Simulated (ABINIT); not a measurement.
# TaCo (Pm-3m) in ABINIT: equation of state with LDA

Aim: the equation of state of TaCo with LDA.

Everything below comes from runs of ABINIT 10.8.3 (patched build). Logs are shortened: lines on timing, memory, paths and dates and some standing lists are left out, and cuts for length are marked. The log counts tension as positive stress, the text compression.

## (1) Starting point

The structure is cubic, space group Pm-3m (No. 221). Conventional cell: a = 3.068 Å, b = 3.068 Å, c = 3.068 Å, α = 90.00°, β = 90.00°, γ = 90.00°. Ta (site symmetry m-3m) has 8 Co at 2.66 Å as nearest neighbours. Around Co (site symmetry m-3m) lie 8 Ta at 2.66 Å.

The cell comes from a database or a generator and needn't be the stable form of this composition.

## (2) Equation of state, LDA, collinear spin, ferromagnetic start

File run.abi:

```
# Datasets: one volume each
ndtset 7
getwfk -1
scalecart1 3*0.9795861087
scalecart2 3*0.9864848297
scalecart3 3*0.9932883884
scalecart4 3*1.0000000000
scalecart5 3*1.0066227096
scalecart6 3*1.0131594038
scalecart7 3*1.0196128224

# Pseudopotentials
pp_dirpath "./"
pseudos "Ta.LDA_PW-JTH.xml, Co.LDA_PW-JTH.xml"

# Structure
acell 3*1.0
rprim
     5.7984337511     0.0000000000     0.0000000000
     0.0000000000     5.7984337511     0.0000000000
     0.0000000000     0.0000000000     5.7984337511
ntypat 2
znucl 73 27
natom 2
typat 1 2
xred
     0.0000000000     0.0000000000     0.0000000000
     0.5000000000     0.5000000000     0.5000000000

# Plane-wave basis
ecut 26.0
pawecutdg 48.0

# k points
kptopt 1
ngkpt 6 6 6
nshiftk 1
shiftk 0.0 0.0 0.0

# Exchange and correlation
ixc 7

# Bands and occupations
nband 20
occopt 3
tsmear 0.00183747

# Spin
nsppol 2
spinat
     0.0000000000     0.0000000000     0.0000000000
     0.0000000000     0.0000000000     2.0000000000

# SCF cycle
nstep 100
tolvrs 1.0e-9

# Output
iomode 3
prtwf 1
prtden 0
prteig 0
prtebands 0
enunit 1
prtvol 2
```

Potentials or basis: JTH PAW LDA v2.0.

Started as:

```console
> abinit run.abi > log 2>&1
```

run.abo:

```text
.Version 10.8.3 of ABINIT
 DATASET    1 : space group Pm -3 m (#221); Bravais cP (primitive cubic)
================================================================================
 Values of the parameters that define the memory need for DATASET  1.
     intxc =       0    ionmov =       0      iscf =      17    lmnmax =      18
     lnmax =       6     mgfft =      30  mpssoang =       3    mqgrid =    3001
     natom =       2  nloc_mem =       2    nspden =       2   nspinor =       1
    nsppol =       2      nsym =      48    n1xccc =       1    ntypat =       2
    occopt =       3   xclevel =       1
       mpw =        1177          nfft =       27000          nkpt =          20
 PAW method is used; the additional fine FFT grid is defined by:
   mgfftf=        36    nfftf =     46656
================================================================================
================================================================================
[... 71 lines left out ...]
 DATASET    7 : space group Pm -3 m (#221); Bravais cP (primitive cubic)
================================================================================
 Values of the parameters that define the memory need for DATASET  7.
     intxc =       0    ionmov =       0      iscf =      17    lmnmax =      18
     lnmax =       6     mgfft =      30  mpssoang =       3    mqgrid =    3001
     natom =       2  nloc_mem =       2    nspden =       2   nspinor =       1
    nsppol =       2      nsym =      48    n1xccc =       1    ntypat =       2
    occopt =       3   xclevel =       1
       mpw =        1324          nfft =       27000          nkpt =          20
 PAW method is used; the additional fine FFT grid is defined by:
   mgfftf=        40    nfftf =     64000
================================================================================
================================================================================

--------------------------------------------------------------------------------
------------- Echo of variables that govern the present computation ------------
--------------------------------------------------------------------------------
 -outvars: echo values of preprocessed input variables --------
            acell      1.0000000000E+00  1.0000000000E+00  1.0000000000E+00 Bohr
              amu      1.80947900E+02  5.89332000E+01
             ecut      2.60000000E+01 Hartree
           enunit           1
           getwfk          -1
              ixc           7
           jdtset        1    2    3    4    5    6    7
         kptrlatt        6    0    0      0    6    0      0    0    6
          kptrlen1     3.40803909E+01
          kptrlen2     3.43204016E+01
          kptrlen3     3.45571015E+01
          kptrlen4     3.47906025E+01
          kptrlen5     3.50210106E+01
          kptrlen6     3.52484261E+01
          kptrlen7     3.54729444E+01
            natom           2
            nband          20
           ndtset           7
            ngfft          30      30      30
          ngfftdg1         36      36      36
          ngfftdg2         36      36      36
          ngfftdg3         36      36      36
          ngfftdg4         40      40      40
          ngfftdg5         40      40      40
          ngfftdg6         40      40      40
          ngfftdg7         40      40      40
             nkpt          20
           nspden           2
           nsppol           2
            nstep         100
             nsym          48
           ntypat           2
           occopt           3
        pawecutdg      4.80000000E+01 Hartree
           prtden           0
        prtebands           0
           prteig           0
           prtvol           2
            rprim1     5.6800651548E+00  0.0000000000E+00  0.0000000000E+00
                       0.0000000000E+00  5.6800651548E+00  0.0000000000E+00
                       0.0000000000E+00  0.0000000000E+00  5.6800651548E+00
            rprim2     5.7200669315E+00  0.0000000000E+00  0.0000000000E+00
                       0.0000000000E+00  5.7200669315E+00  0.0000000000E+00
                       0.0000000000E+00  0.0000000000E+00  5.7200669315E+00
            rprim3     5.7595169159E+00  0.0000000000E+00  0.0000000000E+00
                       0.0000000000E+00  5.7595169159E+00  0.0000000000E+00
                       0.0000000000E+00  0.0000000000E+00  5.7595169159E+00
            rprim4     5.7984337511E+00  0.0000000000E+00  0.0000000000E+00
                       0.0000000000E+00  5.7984337511E+00  0.0000000000E+00
                       0.0000000000E+00  0.0000000000E+00  5.7984337511E+00
            rprim5     5.8368350940E+00  0.0000000000E+00  0.0000000000E+00
                       0.0000000000E+00  5.8368350940E+00  0.0000000000E+00
                       0.0000000000E+00  0.0000000000E+00  5.8368350940E+00
            rprim6     5.8747376822E+00  0.0000000000E+00  0.0000000000E+00
                       0.0000000000E+00  5.8747376822E+00  0.0000000000E+00
                       0.0000000000E+00  0.0000000000E+00  5.8747376822E+00
            rprim7     5.9121574025E+00  0.0000000000E+00  0.0000000000E+00
                       0.0000000000E+00  5.9121574025E+00  0.0000000000E+00
                       0.0000000000E+00  0.0000000000E+00  5.9121574025E+00
          spgroup         221
           spinat      0.0000000000E+00  0.0000000000E+00  0.0000000000E+00
                       0.0000000000E+00  0.0000000000E+00  2.0000000000E+00
           tolvrs      1.00000000E-09
           tsmear      1.83747000E-03 Hartree
            typat      1  2
           useylm           1
           xangst1     0.0000000000E+00  0.0000000000E+00  0.0000000000E+00
                       1.5028805172E+00  1.5028805172E+00  1.5028805172E+00
           xangst2     0.0000000000E+00  0.0000000000E+00  0.0000000000E+00
                       1.5134645315E+00  1.5134645315E+00  1.5134645315E+00
           xangst3     0.0000000000E+00  0.0000000000E+00  0.0000000000E+00
                       1.5239025478E+00  1.5239025478E+00  1.5239025478E+00
           xangst4     0.0000000000E+00  0.0000000000E+00  0.0000000000E+00
                       1.5341994990E+00  1.5341994990E+00  1.5341994990E+00
           xangst5     0.0000000000E+00  0.0000000000E+00  0.0000000000E+00
                       1.5443600567E+00  1.5443600567E+00  1.5443600567E+00
           xangst6     0.0000000000E+00  0.0000000000E+00  0.0000000000E+00
                       1.5543886497E+00  1.5543886497E+00  1.5543886497E+00
           xangst7     0.0000000000E+00  0.0000000000E+00  0.0000000000E+00
                       1.5642894813E+00  1.5642894813E+00  1.5642894813E+00
            xcart1     0.0000000000E+00  0.0000000000E+00  0.0000000000E+00
                       2.8400325774E+00  2.8400325774E+00  2.8400325774E+00
            xcart2     0.0000000000E+00  0.0000000000E+00  0.0000000000E+00
                       2.8600334657E+00  2.8600334657E+00  2.8600334657E+00
            xcart3     0.0000000000E+00  0.0000000000E+00  0.0000000000E+00
                       2.8797584579E+00  2.8797584579E+00  2.8797584579E+00
            xcart4     0.0000000000E+00  0.0000000000E+00  0.0000000000E+00
                       2.8992168756E+00  2.8992168756E+00  2.8992168756E+00
            xcart5     0.0000000000E+00  0.0000000000E+00  0.0000000000E+00
                       2.9184175470E+00  2.9184175470E+00  2.9184175470E+00
            xcart6     0.0000000000E+00  0.0000000000E+00  0.0000000000E+00
                       2.9373688411E+00  2.9373688411E+00  2.9373688411E+00
            xcart7     0.0000000000E+00  0.0000000000E+00  0.0000000000E+00
                       2.9560787012E+00  2.9560787012E+00  2.9560787012E+00
             xred      0.0000000000E+00  0.0000000000E+00  0.0000000000E+00
                       5.0000000000E-01  5.0000000000E-01  5.0000000000E-01
            znucl       73.00000   27.00000

================================================================================

 chkinp: Checking input parameters for consistency, jdtset=   1.

 chkinp: Checking input parameters for consistency, jdtset=   2.
[... 46 lines left out ...]
 getcut: wavevector=  0.0000  0.0000  0.0000  ngfft=  36  36  36
         ecut(hartree)=     48.000   => boxcut(ratio)=   2.03219

--- Pseudopotential description ------------------------------------------------
- pspini: atom type   1  psp file is ./Ta.LDA_PW-JTH.xml
 Pseudopotential format is: paw10
 basis_size (lnmax)=  6 (lmn_size= 18), orbitals=   0   0   1   1   2   2
 Spheres core radius: rc_sph= 2.41973345
 Shapefunction is SIN type: shapef(r)=[sin(pi*r/rshp)/(pi*r/rshp)]**2
 Radius for shape functions =  2.11065461
 Compensation charge density is not taken into account in XC energy/potential

- pspini: atom type   2  psp file is ./Co.LDA_PW-JTH.xml
 Pseudopotential format is: paw10
 basis_size (lnmax)=  6 (lmn_size= 18), orbitals=   0   0   1   1   2   2
 Spheres core radius: rc_sph= 2.10903434
 Shapefunction is SIN type: shapef(r)=[sin(pi*r/rshp)/(pi*r/rshp)]**2
 Radius for shape functions =  1.60384542
 Compensation charge density is not taken into account in XC energy/potential

   2.70797176E+03                                ecore*ucvol(ha*bohr**3)
--------------------------------------------------------------------------------

================================================================================

--- !BeginCycle
iteration_state: {dtset: 1, }
solver: {iscf: 17, nstep: 100, nline: 4, wfoptalg: 10, }
tolerances: {tolvrs: 1.00E-09, }
...
[... 3773 lines left out ...]
-Cartesian components of stress tensor (GPa)         [Pressure= -2.6042E+01 GPa]
- sigma(1 1)=  2.60420254E+01  sigma(3 2)=  0.00000000E+00
- sigma(2 2)=  2.60420254E+01  sigma(3 1)=  0.00000000E+00
- sigma(3 3)=  2.60420254E+01  sigma(2 1)=  0.00000000E+00

== END DATASET(S) ==============================================================
================================================================================

 -outvars: echo values of variables after computation  --------
            acell      1.0000000000E+00  1.0000000000E+00  1.0000000000E+00 Bohr
           etotal1    -2.0579638378E+02
           etotal2    -2.0579568492E+02
           etotal3    -2.0579435955E+02
           etotal4    -2.0579244292E+02
           etotal5    -2.0579003782E+02
           etotal6    -2.0578717974E+02
           etotal7    -2.0578392146E+02
            fcart1    -0.0000000000E+00 -0.0000000000E+00 -0.0000000000E+00
                      -0.0000000000E+00 -0.0000000000E+00 -0.0000000000E+00
            fcart2    -0.0000000000E+00 -0.0000000000E+00 -0.0000000000E+00
                      -0.0000000000E+00 -0.0000000000E+00 -0.0000000000E+00
            fcart3    -0.0000000000E+00 -0.0000000000E+00 -0.0000000000E+00
                      -0.0000000000E+00 -0.0000000000E+00 -0.0000000000E+00
            fcart4    -0.0000000000E+00 -0.0000000000E+00 -0.0000000000E+00
                      -0.0000000000E+00 -0.0000000000E+00 -0.0000000000E+00
            fcart5    -0.0000000000E+00 -0.0000000000E+00 -0.0000000000E+00
                      -0.0000000000E+00 -0.0000000000E+00 -0.0000000000E+00
[... 38 lines left out ...]
                       0.0000000000E+00  0.0000000000E+00  0.0000000000E+00
           xangst1     0.0000000000E+00  0.0000000000E+00  0.0000000000E+00
                       1.5028805172E+00  1.5028805172E+00  1.5028805172E+00
           xangst2     0.0000000000E+00  0.0000000000E+00  0.0000000000E+00
                       1.5134645315E+00  1.5134645315E+00  1.5134645315E+00
           xangst3     0.0000000000E+00  0.0000000000E+00  0.0000000000E+00
                       1.5239025478E+00  1.5239025478E+00  1.5239025478E+00
           xangst4     0.0000000000E+00  0.0000000000E+00  0.0000000000E+00
                       1.5341994990E+00  1.5341994990E+00  1.5341994990E+00
           xangst5     0.0000000000E+00  0.0000000000E+00  0.0000000000E+00
                       1.5443600567E+00  1.5443600567E+00  1.5443600567E+00
           xangst6     0.0000000000E+00  0.0000000000E+00  0.0000000000E+00
                       1.5543886497E+00  1.5543886497E+00  1.5543886497E+00
           xangst7     0.0000000000E+00  0.0000000000E+00  0.0000000000E+00
                       1.5642894813E+00  1.5642894813E+00  1.5642894813E+00
             xred      0.0000000000E+00  0.0000000000E+00  0.0000000000E+00
                       5.0000000000E-01  5.0000000000E-01  5.0000000000E-01
 Calculation completed.
```

Run time: 4.3 min. Hardware: 1 thread of Arm Neoverse V2, shared host; peak memory 0.15 GiB.

What came out:

| Property | Result |
| --- | --- |
| Equilibrium volume | 13.44 Å³/atom (rough: see the caveat) |
| Bulk modulus | 268 GPa (rough) |

Energy against volume, from the lowest point:
```
volume (Å³/atom)  energy (meV/atom)
          13.578               0.00
          13.867               9.51
          14.156              27.54
          14.445              53.62
          14.733              86.34
          15.022             125.23
          15.311             169.56
```

Caveat: pressures at fixed basis lie under the slope of the energies; the minimum lies near or beyond the end of the volumes run. Spin-orbit coupling is left out, which matters for the levels of Ta.
